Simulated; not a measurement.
# TiNH3+ (quartet): correlated methods under varied settings at a displaced geometry (v2)

Aim: run TiNH3+ (quartet) at one geometry under a spread of methods and options, and see what each costs and gives.

Program: an electronic-structure code, Gaussian basis. Level of theory: the settings change from run to run. These are calculated values, not measurements.

13 further runs of the same task are left out: 7 that didn't finish, 6 set aside as unsound or not needed. Runs told in other sessions of the task aren't counted.

## Step 1: The system

The geometry is a PBE0/def2-TZVP stationary point (not a proven minimum) with its atoms shifted at random (size 0.100 Å).

5 atoms, charge 1, spin multiplicity 4.

Atoms are counted from 1 here; the program's logs count them from 0.

Bond lengths: Ti1–N2 2.018 Å, N2–H3 1.081 Å, N2–H4 1.066 Å, N2–H5 1.078 Å. Angles: Ti1–N2–H3 115.7°, Ti1–N2–H4 121.8°, Ti1–N2–H5 114.7°, H3–N2–H4 95.8°, H3–N2–H5 96.6°, H4–N2–H5 108.1°.

## Step 2: CCSD(T) on UHF/def2-SVP

in.yaml reads:

```yaml
crystal:
  periodic: [false, false, false]
  atoms:
    - {symbol: Ti, position_ang: [-0.552424, 0.005519, 0.002099]}
    - {symbol: N, position_ang: [1.465201, -0.001584, -0.000071]}
    - {symbol: H, position_ang: [1.930184, -0.977217, -0.005862]}
    - {symbol: H, position_ang: [2.028414, 0.382316, 0.819453]}
    - {symbol: H, position_ang: [1.915025, 0.354803, -0.912272]}
basis:
  gaussian: {orbitals: def2-SVP}
total_charge: 1
magnetization: {spin_polarized: true, initial_magnetization: 3}
correlation: {method: ccsd_t, electrons: outside_noble_gas}
scf: {omitted_lower_state_checks: [cluster_reference]}
```

Run with:

```sh
dft run in.yaml --threads 1 --pin off --events-out ev --progress --plain --max-ram 2393MiB
```

Log, cut to the lines that bear on the results:

```text
Functional definition: HF
  name "HF"
  cite "Fock, Z. Phys. 61, 126 (1930) doi:10.1007/BF01340294"
  parent pbe
[...]
649 factors; integrals over basis functions are off by at most 1.1e-3 eV
[...]
mean field -24606.57624089 eV, -904.2749979162 hartree, gradient 5.4e-8 eV, S^2 3.752649; 14 other end points of the search recorded, 0 dependent functions left out
10 core orbitals not correlated: weight in the atoms' cores, before any rotation towards them, 0.996 or more for the frozen orbitals, at most 0.003 for the correlated occupied ones
reference -24606.57624089 eV, -904.2749979162 hartree; 7, 4 occupied and 43, 46 virtual orbitals, 649 factors
second order -5.63896936 eV of doubles, -0.00000000 eV of singles
cycle   1  -5.95451355 eV  change   -3.2e-1 eV  update   5.1e-2
[...]
cycle  27  -6.19615452 eV  change    2.7e-6 eV  update   7.8e-6
perturbative correction -0.14471632 eV, -0.0053182266 hartree
Total energy: -24612.91711173 eV, -904.5080206216 hartree
Checks for a lower state left out: cluster_reference
```

Run time: 11 s. Hardware: 1 thread of Arm Neoverse V1, shared host.

From the report: ⟨S²⟩ of the determinant 3.753 (pure quartet: 3.75); correlation -6.3409 eV; T1 0.030; largest double amplitude 0.06.

## Step 3: NEVPT2(5,5)/6-31G

Changes to in.yaml since step 2:

```diff
@@ -9,6 +9,6 @@
 basis:
-  gaussian: {orbitals: def2-SVP}
+  gaussian: {orbitals: 6-31G}
 total_charge: 1
-magnetization: {spin_polarized: true, initial_magnetization: 3}
-correlation: {method: ccsd_t, electrons: outside_noble_gas}
-scf: {omitted_lower_state_checks: [cluster_reference]}
+magnetization: {spin_polarized: false, initial_magnetization: 3}
+correlation: {method: sc_nevpt2, electrons: valence, active_space: {window: {electrons: 5, orbitals: 5}, states: [{multiplicity: 4, weights: [0.5, 1, 0.5, 1]}]}}
+output: {forces: true}
```

Launched as before.

Log, cut to the lines that bear on the results:

```text
Functional definition: HF
  name "HF"
  cite "Fock, Z. Phys. 61, 126 (1930) doi:10.1007/BF01340294"
  parent pbe
[...]
997 factors; integrals over basis functions are off by at most 2.0e-7 eV
[...]
mean field -24608.13797125 eV, -904.3323904484 hartree, gradient 2.8e-6 eV, S^2 3.750000; 14 other end points of the search recorded, 0 dependent functions left out
reference -24608.13797125 eV, -904.3323904484 hartree; 17, 14 occupied and 27, 30 virtual orbitals, 997 factors
state -24607.77849348 eV, -904.3191798839 hartree
state -24607.73787741 eV, -904.3176872711 hartree
state -24607.39691827 eV, -904.3051572537 hartree
state -24606.24007315 eV, -904.2626439797 hartree
state -24607.77849348 eV, -904.3191798839 hartree; corrected -24614.80456594 eV, -904.5773832844 hartree
state -24607.73787741 eV, -904.3176872711 hartree; corrected -24614.76106016 eV, -904.5757844765 hartree
[...]
state -24606.24007315 eV, -904.2626439797 hartree; corrected -24613.07016711 eV, -904.5136453031 hartree
an earlier search ended where averaged states of different weights were degenerate, so these states were given the mean of their weights and the orbitals were optimised with it; in the result, neighbours among these states lie up to 4.1e-2 eV apart
[...]
WARN: the results are in doubt because close orbitals or states may skew the forces
Total energy: -24614.16390749 eV, -904.5538395209 hartree
Atom 0 at    -0.552424     0.005519     0.002099 Å, force    -3.000921     0.071913     0.071937 eV/Å
Atom 1 at     1.465201    -0.001584    -0.000071 Å, force     5.977844    -1.525792    -0.499487 eV/Å
Atom 2 at     1.930184    -0.977217    -0.005862 Å, force    -1.259785     0.740760     0.015350 eV/Å
Atom 3 at     2.028414     0.382316     0.819453 Å, force    -0.947384     0.437571    -1.065918 eV/Å
Atom 4 at     1.915025     0.354803    -0.912272 Å, force    -0.769754     0.275548     1.478118 eV/Å
Dipole moment:     0.378723    -0.044761    -0.014914 e Å
In doubt: close orbitals or states may skew the forces
```

Wall time 18 s (1 thread of Arm Neoverse V1, shared host).

From the report: 25 determinants; active occupations (of the averaged states) 2.00, 0.83, 0.75, 0.75, 0.67. The program marks this result as in doubt; its last lines say why.

## Step 4: HF (ROHF)/def2-SVP

Changes to in.yaml since step 3:

```diff
@@ -9,6 +9,7 @@
 basis:
-  gaussian: {orbitals: 6-31G}
+  gaussian: {orbitals: def2-SVP}
 total_charge: 1
 magnetization: {spin_polarized: false, initial_magnetization: 3}
-correlation: {method: sc_nevpt2, electrons: valence, active_space: {window: {electrons: 5, orbitals: 5}, states: [{multiplicity: 4, weights: [0.5, 1, 0.5, 1]}]}}
-output: {forces: true}
+hamiltonian: {xc: hf}
+accuracy: high
+output: {forces: true, orbitals: {seedname: orbitals}}
```

Launched as before.

Log, cut to the lines that bear on the results:

```text
Functional definition: HF
  name "HF"
  cite "Fock, Z. Phys. 61, 126 (1930) doi:10.1007/BF01340294"
  parent pbe
[...]
1406 factors; integrals over basis functions are off by at most 4.1e-9 eV
[...]
mean field -24606.49914904 eV, -904.2721648429 hartree, gradient 7.0e-8 eV, S^2 3.750000; 4 other end points of the search recorded, 0 dependent functions left out
[...]
reference -24606.49914904 eV, -904.2721648429 hartree; 17, 14 occupied and 43, 46 virtual orbitals, 1406 factors
Total energy: -24606.49914904 eV, -904.2721648429 hartree
Atom 0 at    -0.552424     0.005519     0.002099 Å, force    -2.949805     0.045104     0.064264 eV/Å
Atom 1 at     1.465201    -0.001584    -0.000071 Å, force     6.644543    -1.673362    -0.543716 eV/Å
Atom 2 at     1.930184    -0.977217    -0.005862 Å, force    -1.532775     1.705412     0.006369 eV/Å
Atom 3 at     2.028414     0.382316     0.819453 Å, force    -1.204422     0.031408    -1.739251 eV/Å
Atom 4 at     1.915025     0.354803    -0.912272 Å, force    -0.957542    -0.108562     2.212334 eV/Å
Dipole moment:     0.483141    -0.039772    -0.010225 e Å
```

Wall time 9 s (1 thread of Arm Neoverse V1, shared host).

## Step 5: CCSD/def2-SVP

Changes to in.yaml since step 4:

```diff
@@ -12,4 +12,4 @@
 magnetization: {spin_polarized: false, initial_magnetization: 3}
-hamiltonian: {xc: hf}
+hamiltonian: {xc: {name: PBE0}}
+correlation: {method: ccsd, electrons: outside_noble_gas}
 accuracy: high
-output: {forces: true, orbitals: {seedname: orbitals}}
```

The command is unchanged.

Log, cut to the lines that bear on the results:

```text
Functional definition: PBE0
  name "PBE0"
  cite "Adamo & Barone, J. Chem. Phys. 110, 6158 (1999) doi:10.1063/1.478522"
  cite "Perdew, Burke & Ernzerhof, Phys. Rev. Lett. 77, 3865 (1996) doi:10.1103/PhysRevLett.77.3865"
  parent pbe
[...]
1406 factors; integrals over basis functions are off by at most 4.1e-9 eV
[...]
mean field -24634.96360397 eV, -905.3182142679 hartree, gradient 9.3e-8 eV, S^2 3.750000; 8 other end points of the search recorded, 0 dependent functions left out
[...]
10 core orbitals not correlated: weight in the atoms' cores, before any rotation towards them, 0.995 or more for the frozen orbitals, at most 0.004 for the correlated occupied ones
reference -24606.04669813 eV, -904.2555375786 hartree; 7, 4 occupied and 43, 46 virtual orbitals, 1406 factors
second order -5.98156640 eV of doubles, -0.19632104 eV of singles
cycle   1  -6.39123009 eV  change   -2.1e-1 eV  update   5.5e-2
[...]
cycle 211  -6.62430381 eV  change  -3.7e-10 eV  update  6.2e-10
Total energy: -24612.67100194 eV, -904.4989762535 hartree
```

Run time: 98 s. Hardware: 1 thread of Arm Neoverse V1, shared host; peak memory 0.3 GiB.

From the report: correlation -6.6243 eV; T1 0.042; largest double amplitude 0.06. The orbitals are Kohn-Sham ones, so correlation energy and T1 don't compare with those on Hartree-Fock orbitals.

## Step 6: BCCD(T) on UHF/def2-SVP

Changes to in.yaml since step 5:

```diff
@@ -11,5 +11,4 @@
 total_charge: 1
-magnetization: {spin_polarized: false, initial_magnetization: 3}
-hamiltonian: {xc: {name: PBE0}}
-correlation: {method: ccsd, electrons: outside_noble_gas}
-accuracy: high
+magnetization: {spin_polarized: true, initial_magnetization: 3}
+correlation: {method: bccd_t, electrons: outside_noble_gas, diis_vectors: 12}
+scf: {lower_state_search: off}
```

Same command.

Log, cut to the lines that bear on the results:

```text
Functional definition: HF
  name "HF"
  cite "Fock, Z. Phys. 61, 126 (1930) doi:10.1007/BF01340294"
  parent pbe
[...]
649 factors; integrals over basis functions are off by at most 1.1e-3 eV
[...]
mean field -24606.57624089 eV, -904.2749979162 hartree, gradient 5.3e-6 eV, S^2 3.752649; 0 other end points of the search recorded, 0 dependent functions left out
10 core orbitals not correlated: weight in the atoms' cores, before any rotation towards them, 0.996 or more for the frozen orbitals, at most 0.003 for the correlated occupied ones
reference -24606.57624089 eV, -904.2749979162 hartree; 7, 4 occupied and 43, 46 virtual orbitals, 649 factors
second order -5.63896934 eV of doubles, -0.00000000 eV of singles
cycle   1  -5.96470086 eV  change   -3.3e-1 eV  update   5.1e-2
[...]
cycle  24  -6.19157592 eV  change    2.3e-6 eV  update   1.3e-5
perturbative correction -0.15013504 eV, -0.0055173611 hartree
Total energy: -24612.91795185 eV, -904.5080514955 hartree
Checks for a lower state left out: stability, starts, cluster_reference, orbital_swaps, neighbouring_geometries, increment
```

Run time: 5.5 s. Hardware: 1 thread of Arm Neoverse V1, shared host.

From the report: ⟨S²⟩ of the determinant 3.753 (pure quartet: 3.75); correlation -6.3417 eV; largest double amplitude 0.06.

## Step 7: BCCD on ROHF/def2-SVP

Changes to in.yaml since step 6:

```diff
@@ -9,6 +9,6 @@
 basis:
-  gaussian: {orbitals: def2-SVP}
+  gaussian: {orbitals: def2-SVP, point_charges: [{charge: 0.50, position_ang: [5.654, -0.465, 0.986]}]}
 total_charge: 1
-magnetization: {spin_polarized: true, initial_magnetization: 3}
-correlation: {method: bccd_t, electrons: outside_noble_gas, diis_vectors: 12}
-scf: {lower_state_search: off}
+magnetization: {spin_polarized: false, initial_magnetization: 3}
+correlation: {method: bccd, electrons: outside_noble_gas, diis_vectors: 4}
+output: {forces: true}
```

Launched as before.

Log, cut to the lines that bear on the results:

```text
Functional definition: HF
  name "HF"
  cite "Fock, Z. Phys. 61, 126 (1930) doi:10.1007/BF01340294"
  parent pbe
[...]
649 factors; integrals over basis functions are off by at most 1.1e-3 eV
[...]
mean field -24605.04842540 eV, -904.2188517326 hartree, gradient 6.7e-8 eV, S^2 3.750000; 19 other end points of the search recorded, 0 dependent functions left out
[...]
determinant -24605.04842540 eV, -904.2188517326 hartree, with singles and doubles -24611.27062528 eV, -904.4475133607 hartree
determinant -24605.00260895 eV, -904.2171680090 hartree, with singles and doubles -24611.21305533 eV, -904.4453977038 hartree
determinant -24604.92176482 eV, -904.2141970422 hartree, with singles and doubles -24611.14727982 eV, -904.4429804987 hartree
determinant -24604.50891444 eV, -904.1990250706 hartree, with singles and doubles -24610.84194016 eV, -904.4317594732 hartree
[...]
reference -24605.04842540 eV, -904.2188517326 hartree; 7, 4 occupied and 43, 46 virtual orbitals, 649 factors
second order -5.65595947 eV of doubles, -0.00337367 eV of singles
cycle   1  -6.22805122 eV  change    2.7e-3 eV  update   7.4e-3
[...]
cycle  27  -6.22655376 eV  change   6.2e-11 eV  update   1.2e-8
[...]
Total energy: -24611.27497916 eV, -904.4476733629 hartree
Atom 0 at    -0.552424     0.005519     0.002099 Å, force    -2.680157     0.037910     0.043786 eV/Å
Atom 1 at     1.465201    -0.001584    -0.000071 Å, force     5.488099    -1.426331    -0.439772 eV/Å
Atom 2 at     1.930184    -0.977217    -0.005862 Å, force    -1.334752     1.129653    -0.034670 eV/Å
Atom 3 at     2.028414     0.382316     0.819453 Å, force    -0.989832     0.227684    -1.243563 eV/Å
Atom 4 at     1.915025     0.354803    -0.912272 Å, force    -0.766318     0.055700     1.615239 eV/Å
Dipole moment:     0.232955    -0.024824    -0.032950 e Å
```

Wall time 2.5 min (1 thread of Arm Neoverse V1, shared host); peak memory 0.35 GiB.

From the report: correlation -6.2266 eV; largest double amplitude 0.08.

## Step 8: The runs in one table

 † marks a result that the program doubts.

```csv
level,correlated,functions,energy (eV),time
CCSD(T) on UHF/def2-SVP,outside noble gas,60,-24612.9171,11 s
"NEVPT2(5,5)/6-31G (mean of several states) †",valence,44,-24614.1639,18 s
HF (ROHF)/def2-SVP,,60,-24606.4991,9 s
CCSD/def2-SVP (on PBE0 orbitals),outside noble gas,60,-24612.6710,98 s
BCCD(T) on UHF/def2-SVP,outside noble gas,60,-24612.9180,5.5 s
BCCD on ROHF/def2-SVP (beside a point charge),outside noble gas,60,-24611.2750,2.5 min
```

## Step 9: What came out

| quantity | value |
| --- | --- |
| runs | 6 |
| quickest | BCCD(T) on UHF/def2-SVP, 5.5 s |
| slowest | BCCD on ROHF/def2-SVP (beside a point charge), 2.5 min |

Total energies in different bases, with other cores or another treatment of relativity can't be set against each other. BCCD on ROHF/def2-SVP (beside a point charge) took 27 times as long as BCCD(T) on UHF/def2-SVP; the jobs differ in more than the method.
